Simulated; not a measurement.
**Molecular dynamics of Rb4Mg4Al4F23, charge +1**

The input (input.yaml):

```yaml
accuracy: low
crystal:
  lattice:
    - [7.252881, 0.0, 0.0]
    - [0.0, 7.365371, 0.0]
    - [0.0, 0.0, 10.310213]
  atoms:
    - { symbol: Rb, position: [0.5, 0.25, 0.369128] }
    - { symbol: Rb, position: [0.0, 0.25, 0.130872] }
    - { symbol: Mg, position: [0.0, 0.0, 0.5] }
    - { symbol: Mg, position: [0.5, 0.0, 0.0] }
    - { symbol: Al, position: [0.25, 0.75, 0.25] }
    - { symbol: Al, position: [0.25, 0.25, 0.75] }
    - { symbol: F, position: [0.5, 0.75, 0.302746] }
    - { symbol: F, position: [0.0, 0.25, 0.418888] }
    - { symbol: F, position: [0.705174, 0.928389, 0.128226] }
    - { symbol: F, position: [0.294826, 0.571611, 0.128226] }
    - { symbol: F, position: [0.205174, 0.071611, 0.628226] }
    - { symbol: F, position: [0.294826, 0.928389, 0.128226] }
    - { symbol: F, position: [0.0, 0.75, 0.197254] }
    - { symbol: F, position: [0.5, 0.25, 0.081112] }
    - { symbol: F, position: [0.794826, 0.571611, 0.371774] }
    - { symbol: F, position: [0.205174, 0.928389, 0.371774] }
    - { symbol: F, position: [0.294826, 0.428389, 0.871774] }
    - { symbol: F, position: [0.205174, 0.571611, 0.371774] }
    - { symbol: Rb, position: [0.0, 0.75, 0.869128] }
    - { symbol: Rb, position: [0.5, 0.75, 0.630872] }
    - { symbol: Mg, position: [0.5, 0.5, 0.0] }
    - { symbol: Mg, position: [0.0, 0.5, 0.5] }
    - { symbol: Al, position: [0.75, 0.25, 0.75] }
    - { symbol: Al, position: [0.75, 0.75, 0.25] }
    - { symbol: F, position: [0.0, 0.25, 0.802746] }
    - { symbol: F, position: [0.5, 0.75, 0.918888] }
    - { symbol: F, position: [0.205174, 0.428389, 0.628226] }
    - { symbol: F, position: [0.794826, 0.071611, 0.628226] }
    - { symbol: F, position: [0.705174, 0.571611, 0.128226] }
    - { symbol: F, position: [0.794826, 0.428389, 0.628226] }
    - { symbol: F, position: [0.5, 0.25, 0.697254] }
    - { symbol: F, position: [0.0, 0.75, 0.581112] }
    - { symbol: F, position: [0.294826, 0.071611, 0.871774] }
    - { symbol: F, position: [0.705174, 0.428389, 0.871774] }
    - { symbol: F, position: [0.705174, 0.071611, 0.871774] }
total_charge: 1
basis:
  ecutwfc: 420.0
kpoints:
  mp_grid: { grid: [2, 2, 1] }
hamiltonian:
  xc: pbe
  dispersion: d3bj
scf:
  occupations: { method: fermi_dirac, width: 0.05 }
  lower_state_search: "off"
md:
  timestep: 2
  n_steps: 140
  ensemble: nve
  temperature: 650.0
  initial_velocities: maxwell_boltzmann
  seed: 241370
```

Command:

```bash
$ dft run input.yaml --threads 2 --pin off --max-ram 5120MiB --backend cpu --events-out ev --progress --plain --runs-dir out
```

It starts from an unrelaxed structure (largest force component 3.45 eV/Å).

Output, in part (step lines):

```
md step     0: t =     0.00 fs  T =   650.0 K  F+E_penalty+E_count = -41568.29504847 eV  E_kin = 2.856646 eV  conserved = -41565.43840249 eV  (10 SCF iters)
md step     1: t =     2.00 fs  T =   632.1 K  F+E_penalty+E_count = -41568.21600636 eV  E_kin = 2.778017 eV  conserved = -41565.43798931 eV  (8 SCF iters)
md step     2: t =     4.00 fs  T =   617.9 K  F+E_penalty+E_count = -41568.15372657 eV  E_kin = 2.715765 eV  conserved = -41565.43796132 eV  (8 SCF iters)
md step     3: t =     6.00 fs  T =   607.7 K  F+E_penalty+E_count = -41568.10892021 eV  E_kin = 2.670659 eV  conserved = -41565.43826170 eV  (8 SCF iters)
md step     4: t =     8.00 fs  T =   600.4 K  F+E_penalty+E_count = -41568.07745679 eV  E_kin = 2.638695 eV  conserved = -41565.43876187 eV  (8 SCF iters)
md step     5: t =    10.00 fs  T =   594.6 K  F+E_penalty+E_count = -41568.05231360 eV  E_kin = 2.613012 eV  conserved = -41565.43930146 eV  (5 SCF iters)
md step     6: t =    12.00 fs  T =   588.5 K  F+E_penalty+E_count = -41568.02599395 eV  E_kin = 2.586235 eV  conserved = -41565.43975865 eV  (4 SCF iters)
md step     7: t =    14.00 fs  T =   580.8 K  F+E_penalty+E_count = -41567.99241052 eV  E_kin = 2.552312 eV  conserved = -41565.44009864 eV  (4 SCF iters)
[... lines left out ...]
```

The steps, from the saved trajectory:

| time (fs) | T (K) | potential energy less start (eV) | conserved less start (meV/atom) |
| --- | --- | --- | --- |
| 0.0 | 650 | 0.000 | 0.00 |
| 8.0 | 600 | 0.218 | -0.01 |
| 16.0 | 571 | 0.347 | -0.05 |
| 24.0 | 527 | 0.544 | 0.05 |
| 32.0 | 588 | 0.269 | -0.12 |
| 40.0 | 549 | 0.441 | -0.06 |
| 48.0 | 458 | 0.846 | 0.06 |
| 56.0 | 488 | 0.711 | -0.01 |
| 64.0 | 558 | 0.404 | -0.02 |
| 72.0 | 609 | 0.177 | -0.12 |
| 80.0 | 543 | 0.469 | 0.03 |
| 88.0 | 543 | 0.465 | -0.11 |
| 96.0 | 479 | 0.752 | -0.03 |
| 104.0 | 396 | 1.118 | 0.05 |
| 112.0 | 436 | 0.943 | 0.02 |
| 120.0 | 539 | 0.486 | -0.08 |
| 128.0 | 556 | 0.411 | -0.05 |
| 136.0 | 526 | 0.542 | -0.02 |
| 144.0 | 529 | 0.528 | -0.04 |
| 152.0 | 520 | 0.568 | -0.06 |
| 160.0 | 480 | 0.748 | 0.02 |
| 168.0 | 499 | 0.661 | -0.05 |
| 176.0 | 498 | 0.670 | 0.01 |
| 184.0 | 537 | 0.494 | -0.01 |
| 192.0 | 581 | 0.298 | -0.08 |
| 200.0 | 512 | 0.609 | 0.01 |
| 208.0 | 472 | 0.783 | 0.05 |
| 216.0 | 533 | 0.512 | -0.04 |
| 224.0 | 557 | 0.408 | -0.04 |
| 232.0 | 563 | 0.384 | 0.01 |
| 240.0 | 599 | 0.220 | -0.07 |
| 248.0 | 559 | 0.399 | -0.03 |
| 256.0 | 499 | 0.667 | 0.05 |
| 264.0 | 552 | 0.429 | 0.00 |
| 272.0 | 632 | 0.077 | -0.10 |
| 280.0 | 599 | 0.223 | -0.02 |

The run went to its last step. The conserved energy stayed within 0.14 meV per atom of its start (net change -0.022 meV per atom), so the integration is sound. A run of 0.28 ps of so small a system gives no equilibrium averages. Limits of this set-up: coarse k mesh, low accuracy level, charged cell in a uniform background, uncorrected.

Mean squared displacements from the first frame to the last, about the centre of mass: Rb 0.20 Å², Mg 0.04 Å², Al 0.06 Å², F 0.07 Å².

Last frame:

```xyz
35
Lattice="7.2529 0.0000 0.0000 0.0000 7.3654 0.0000 0.0000 0.0000 10.3102" Properties=species:S:1:pos:R:3
Rb 3.237 1.721 4.041
Rb 0.076 1.871 0.862
Mg 0.147 0.108 5.413
Mg 3.595 0.061 0.033
Al 1.485 5.533 2.588
Al 1.886 1.963 7.711
F 3.367 5.715 3.212
F 0.045 1.837 4.426
F 5.152 6.895 1.644
F 2.042 4.328 1.274
F 1.630 0.529 6.529
F 1.751 6.830 1.278
F -0.150 5.340 1.866
F 3.595 1.818 0.949
F 5.700 4.660 3.856
F 0.955 6.807 3.728
F 2.145 3.398 8.812
F 1.498 4.197 3.791
Rb 0.311 5.675 8.849
Rb 3.872 5.237 6.727
Mg 3.566 3.560 -0.141
Mg 0.006 3.744 5.037
Al 5.446 1.851 7.739
Al 5.343 5.298 2.346
F 0.027 1.961 8.346
F 3.490 5.620 9.770
F 1.693 3.133 6.434
F 5.896 0.506 6.661
F 4.904 4.104 1.351
F 5.863 3.185 6.467
F 3.736 1.913 7.215
F 0.217 5.507 6.088
F 2.349 0.750 8.854
F 4.997 3.052 9.065
F 5.183 0.466 9.203
```

Run time: 33 min on 2 threads of Arm Neoverse N1, on a shared host, peak memory 1.4 GiB.
